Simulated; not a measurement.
# C₂H₅F₃OTi: a spread of methods and bases, part 2 of 2

Gaussian basis; the settings change from run to run.

### 8 revPBE/def2-SVPD

Options: density fitting with def2-universal-jkfit, D4 dispersion.

Contents of in.yaml:

```yaml
crystal:
  periodic: [false, false, false]
  atoms:
    - {symbol: C, position_ang: [-0.417200, -0.336728, 1.699027]}
    - {symbol: C, position_ang: [0.488777, -0.882280, 0.621611]}
    - {symbol: O, position_ang: [0.362238, -0.146319, -0.567733]}
    - {symbol: Ti, position_ang: [0.032946, 0.904471, -1.907225]}
    - {symbol: F, position_ang: [1.503038, 1.756222, -2.358057]}
    - {symbol: F, position_ang: [-1.197186, 2.068301, -1.438047]}
    - {symbol: F, position_ang: [-0.547556, -0.045433, -3.267599]}
    - {symbol: H, position_ang: [-1.462525, -0.385062, 1.388658]}
    - {symbol: H, position_ang: [-0.301016, -0.925264, 2.611949]}
    - {symbol: H, position_ang: [-0.169869, 0.702075, 1.925107]}
    - {symbol: H, position_ang: [0.247424, -1.925878, 0.395509]}
    - {symbol: H, position_ang: [1.538129, -0.839207, 0.930599]}
basis:
  gaussian: {orbitals: def2-SVPD, fitting: {mean_field: def2-universal-jkfit}}
hamiltonian: {xc: {name: revPBE}, dispersion: d4}
```

Run with:

```console
dft run in.yaml --threads 2 --pin off --events-out ev --progress --plain --max-ram 22528MiB --backend cpu
```

Log:

```text
Functional definition: revPBE
  name "revPBE"
  cite "Zhang & Yang, Phys. Rev. Lett. 80, 890 (1998) doi:10.1103/PhysRevLett.80.890"
  cite "Perdew, Burke & Ernzerhof, Phys. Rev. Lett. 77, 3865 (1996) doi:10.1103/PhysRevLett.77.3865"
  parameter kappa = 1.245
  parameter beta = 0.06672455060314922
  exchange = pbe_x(kappa = kappa, mu = beta*pi^2/3)
  correlation = pbe_c(beta = beta)
812 factors; integrals over basis functions are off by at most 2.4e-1 eV
mean field evaluation 1: about -35441.4500 eV, gradient 9.6e1 eV
mean field evaluation 2: about -35019.5535 eV, gradient 4.8e2 eV
mean field evaluation 4: about -35452.5491 eV, gradient 5.7e1 eV
mean field evaluation 8: about -35458.5052 eV, gradient 3.9e-1 eV
mean field evaluation 16: about -35458.5118 eV, gradient 3.7e-4 eV
mean field -35458.51176917 eV, -1303.0762728743 hartree, gradient 3.4e-5 eV, S^2 0.000000; 0 other end points of the search recorded, 0 dependent functions left out
reference -35458.51183977 eV, -1303.0762754691 hartree; 37, 37 occupied and 169, 169 virtual orbitals, 812 factors
Total energy: -35459.22812767 eV, -1303.1025985636 hartree
```

It took 3.7 s on 2 threads of AMD EPYC 7R13, shared host; peak memory 0.36 GiB.

### 9 SVWN5/ANO-RCC-VTZP

Set apart from the defaults: atoms shaken by 0.15 Å.

Contents of in.yaml:

```yaml
crystal:
  periodic: [false, false, false]
  atoms:
    - {symbol: C, position_ang: [-0.277236, -0.270021, 1.630964]}
    - {symbol: C, position_ang: [0.175436, -0.885196, 0.603757]}
    - {symbol: O, position_ang: [0.236820, -0.242740, -0.500918]}
    - {symbol: Ti, position_ang: [-0.034072, 1.001736, -2.100523]}
    - {symbol: F, position_ang: [1.719091, 1.864710, -2.444054]}
    - {symbol: F, position_ang: [-1.232878, 2.143966, -1.449537]}
    - {symbol: F, position_ang: [-0.637565, -0.031405, -3.432337]}
    - {symbol: H, position_ang: [-1.480522, -0.124119, 1.269211]}
    - {symbol: H, position_ang: [-0.373843, -1.020177, 2.783370]}
    - {symbol: H, position_ang: [-0.158370, 0.873967, 1.726205]}
    - {symbol: H, position_ang: [0.161082, -1.782955, 0.199846]}
    - {symbol: H, position_ang: [1.615245, -0.950185, 0.898204]}
basis:
  gaussian: {orbitals: ANO-RCC-VTZP}
hamiltonian: {xc: {name: SVWN5}}
output: {forces: true}
```

Run with:

```console
dft run in.yaml --threads 2 --pin off --events-out ev --progress --plain --max-ram 22528MiB --backend cuda --devices 0, --max-vram 18GiB
```

Log:

```text
Functional definition: SVWN5
  name "SVWN5"
  cite "Dirac, Proc. Camb. Phil. Soc. 26, 376 (1930) doi:10.1017/S0305004100016108"
  cite "Slater, Phys. Rev. 81, 385 (1951) doi:10.1103/PhysRev.81.385"
  cite "Vosko, Wilk & Nusair, Can. J. Phys. 58, 1200 (1980) doi:10.1139/p80-159"
  exchange = slater_x
  correlation = vwn5_c
2087 factors; their error is unknown
mean field evaluation 1: about -35436.2531 eV, gradient 1.2e2 eV
mean field evaluation 2: about -34454.3123 eV, gradient 6.3e2 eV
mean field evaluation 4: about -35423.3065 eV, gradient 1.3e2 eV
mean field evaluation 8: about -35462.9184 eV, gradient 3.3e-1 eV
mean field evaluation 16: about -35461.4261 eV, gradient 6.7e0 eV
mean field -35462.91863016 eV, -1303.2382220289 hartree, gradient 2.7e-5 eV, S^2 0.000000; 2 other end points of the search recorded, 0 dependent functions left out
the calculation of the forces begins
reference -35462.91874326 eV, -1303.2382261851 hartree; 37, 37 occupied and 272, 272 virtual orbitals, 2087 factors
Total energy: -35462.91874326 eV, -1303.2382261851 hartree
Relativity: scalar
Atom 0 at    -0.277236    -0.270021     1.630964 Å, force    -8.708728     3.369407     9.653790 eV/Å
Atom 1 at     0.175436    -0.885196     0.603757 Å, force     9.285893    -1.049812    -3.298809 eV/Å
Atom 2 at     0.236820    -0.242740    -0.500918 Å, force    -0.704967     5.961899    -7.639121 eV/Å
Atom 3 at    -0.034072     1.001736    -2.100523 Å, force     2.339167    -1.196870     2.825538 eV/Å
Atom 4 at     1.719091     1.864710    -2.444054 Å, force    -3.384596    -1.619810     0.543676 eV/Å
Atom 5 at    -1.232878     2.143966    -1.449537 Å, force     0.917946    -0.777195    -0.792268 eV/Å
Atom 6 at    -0.637565    -0.031405    -3.432337 Å, force     0.510242     1.026940     1.037560 eV/Å
Atom 7 at    -1.480522    -0.124119     1.269211 Å, force     1.777163    -0.494625     1.270131 eV/Å
Atom 8 at    -0.373843    -1.020177     2.783370 Å, force     0.487676     2.592388    -3.508484 eV/Å
Atom 9 at    -0.158370     0.873967     1.726205 Å, force     0.897503    -1.691920     0.244525 eV/Å
Atom 10 at     0.161082    -1.782955     0.199846 Å, force    -1.120065    -5.869020     0.021014 eV/Å
Atom 11 at     1.615245    -0.950185     0.898204 Å, force    -2.297235    -0.251379    -0.357552 eV/Å
Dipole moment:    -0.308139    -0.298166     0.445224 e Å
```

Run time: 7 s. Hardware: 1 × H100 (card shared with other runs) with 2 threads of AMD EPYC 7R13, shared host; peak host memory 1.2 GiB.

Largest force 13.431 eV/Å, dipole 2.97 D.

### 10 B97M-V/def2-SVP

Set apart from the defaults: coordinates scaled by 1.12.

Contents of in.yaml:

```yaml
crystal:
  periodic: [false, false, false]
  atoms:
    - {symbol: C, position_ang: [-0.467264, -0.377135, 1.902910]}
    - {symbol: C, position_ang: [0.547430, -0.988153, 0.696205]}
    - {symbol: O, position_ang: [0.405706, -0.163877, -0.635860]}
    - {symbol: Ti, position_ang: [0.036899, 1.013008, -2.136091]}
    - {symbol: F, position_ang: [1.683402, 1.966968, -2.641024]}
    - {symbol: F, position_ang: [-1.340848, 2.316497, -1.610613]}
    - {symbol: F, position_ang: [-0.613263, -0.050885, -3.659711]}
    - {symbol: H, position_ang: [-1.638028, -0.431270, 1.555297]}
    - {symbol: H, position_ang: [-0.337138, -1.036295, 2.925383]}
    - {symbol: H, position_ang: [-0.190253, 0.786324, 2.156120]}
    - {symbol: H, position_ang: [0.277115, -2.156984, 0.442970]}
    - {symbol: H, position_ang: [1.722705, -0.939912, 1.042271]}
basis:
  gaussian: {orbitals: def2-SVP}
hamiltonian: {xc: {name: B97M-V}}
output: {forces: true}
```

Run with:

```console
dft run in.yaml --threads 2 --pin off --events-out ev --progress --plain --max-ram 22528MiB --backend cpu
```

Log:

```text
Functional definition: B97M-V
  name "B97M-V"
  cite "Mardirossian & Head-Gordon, J. Chem. Phys. 142, 074111 (2015) doi:10.1063/1.4907719"
  cite "Becke, J. Chem. Phys. 107, 8554 (1997) doi:10.1063/1.475007"
  cite "Vydrov & Van Voorhis, J. Chem. Phys. 133, 244103 (2010) doi:10.1063/1.3521275"
  # Of w^i u^j: cxij and so on, Table III.
  parameter cx00 = 1.000
  parameter cx01 = 1.308
  parameter cx02 = 1.901
  parameter cx10 = 0.416
  parameter cx11 = 3.070
  parameter css00 = 1.000
  parameter css02 = -1.855
  parameter css10 = -5.668
  parameter css32 = -20.497
  parameter css42 = -20.364
  parameter cos00 = 1.000
  parameter cos01 = 1.573
  parameter cos03 = -6.298
  parameter cos10 = 2.535
  parameter cos32 = -6.427
  parameter b = 6.0
  parameter c = 0.01
  gx(w, u) = cx00 + cx01*u + cx02*u^2 + (cx10 + cx11*u)*w
  gss(w, u) = css00 + css02*u^2 + css10*w + (css32*w^3 + css42*w^4)*u^2
  gos(w, u) = cos00 + cos01*u + cos03*u^3 + cos10*w + cos32*w^3*u^2
  exchange = spin_sum(e_x_unif_s*gx(b97_w, b97_u_x))
  correlation = spin_sum(e_c_pw_mod_same_spin*gss(b97_w, b97_u_same))
      + integral(e_c_pw_mod_opposite_spin*gos(b97_w_opposite, b97_u_opposite)) + vv10(b, c)
1573 factors; their error is unknown
mean field evaluation 1: about -35430.6253 eV, gradient 9.2e1 eV
mean field evaluation 2: about -34797.8899 eV, gradient 4.4e2 eV
mean field evaluation 4: about -35366.9549 eV, gradient 2.2e2 eV
mean field evaluation 8: about -35444.6413 eV, gradient 5.2e1 eV
mean field -35449.77232913 eV, -1302.7551043769 hartree, gradient 1.8e-5 eV, S^2 0.000000; 0 other end points of the search recorded, 0 dependent functions left out
the calculation of the forces begins
reference -35449.77247530 eV, -1302.7551097485 hartree; 37, 37 occupied and 103, 103 virtual orbitals, 1573 factors
Total energy: -35449.77247530 eV, -1302.7551097485 hartree
Atom 0 at    -0.467264    -0.377135     1.902910 Å, force     0.041480     0.103230    -0.309024 eV/Å
Atom 1 at     0.547430    -0.988153     0.696205 Å, force    -0.159058     0.224273    -0.071616 eV/Å
Atom 2 at     0.405706    -0.163877    -0.635860 Å, force    -0.496595     0.692662    -0.208357 eV/Å
Atom 3 at     0.036899     1.013008    -2.136091 Å, force     0.038385    -0.308109     0.533500 eV/Å
Atom 4 at     1.683402     1.966968    -2.641024 Å, force    -3.557216    -2.057484     1.086042 eV/Å
Atom 5 at    -1.340848     2.316497    -1.610613 Å, force     2.978157    -2.810948    -1.149065 eV/Å
Atom 6 at    -0.613263    -0.050885    -3.659711 Å, force     1.403783     2.300937     3.286756 eV/Å
Atom 7 at    -1.638028    -0.431270     1.555297 Å, force     3.045090     0.108781     0.801848 eV/Å
Atom 8 at    -0.337138    -1.036295     2.925383 Å, force    -0.225555     1.584270    -2.667586 eV/Å
Atom 9 at    -0.190253     0.786324     2.156120 Å, force    -0.646664    -2.995990    -0.729945 eV/Å
Atom 10 at     0.277115    -2.156984     0.442970 Å, force     0.587325     3.093163     0.459186 eV/Å
Atom 11 at     1.722705    -0.939912     1.042271 Å, force    -3.009131     0.065216    -1.031739 eV/Å
Dipole moment:     0.088060    -0.525716     0.854371 e Å
```

It took 15 s on 2 threads of AMD EPYC 7R13, shared host; peak memory 0.36 GiB.

Largest force 4.253 eV/Å, dipole 4.84 D.

### 11 All runs side by side

| level | charge | multiplicity | geometry | functions | energy (eV) | time |
| --- | --- | --- | --- | --- | --- | --- |
| r2SCANh/6-31G* | 0 | 1 | scaled | 136 | -35463.810 | 9 s |
| B97/def2-SVPD | 0 | 1 | relaxed | 206 | -35458.085 | 13 s |
| r2SCAN50/def2-SVPD | 0 | 3 | shaken | 206 | -35444.782 | 31 s |
| B3LYP5/def2-SVP | 0 | 1 | relaxed | 140 | -35456.410 | 4.7 s |
| RPBE/ANO-RCC-VTZP | 0 | 1 | relaxed | 309 | -35608.962 | 6.5 s |
| B3LYP/6-31G | -1 | 2 | scaled | 93 | -35473.295 | 36 s |
| revPBE/def2-SVPD | 0 | 1 | relaxed | 206 | -35459.228 | 3.7 s |
| SVWN5/ANO-RCC-VTZP | 0 | 1 | shaken | 309 | -35462.919 | 7 s |
| B97M-V/def2-SVP | 0 | 1 | scaled | 140 | -35449.772 | 15 s |

### 12 Results

This closing draws on all 2 parts.

| quantity | value |
| --- | --- |
| runs | 9 |
| quickest | revPBE/def2-SVPD, 3.7 s |
| slowest | B3LYP/6-31G, 36 s |
| spread of total energies, same state and geometry | 152.6 eV |
| dipole, same state and geometry | 3.66 to 3.82 D |

B3LYP/6-31G took 10 times as long as revPBE/def2-SVPD. The jobs differ in tasks and options as well as level. Total energies at one charge and spin differ by 153 eV between levels, so only differences within one level mean anything. Some of these runs are scalar-relativistic and others not, which shifts the totals of all-electron atoms past neon by eV; core potentials, where a basis has them, take the core out of the total altogether. At the PBE0-D4/def2-TZVP geometry and in the same state, runs without warnings or point charges leave forces up to 0.92 eV/Å (RPBE/ANO-RCC-VTZP), against 13.4 eV/Å where the atoms were moved.
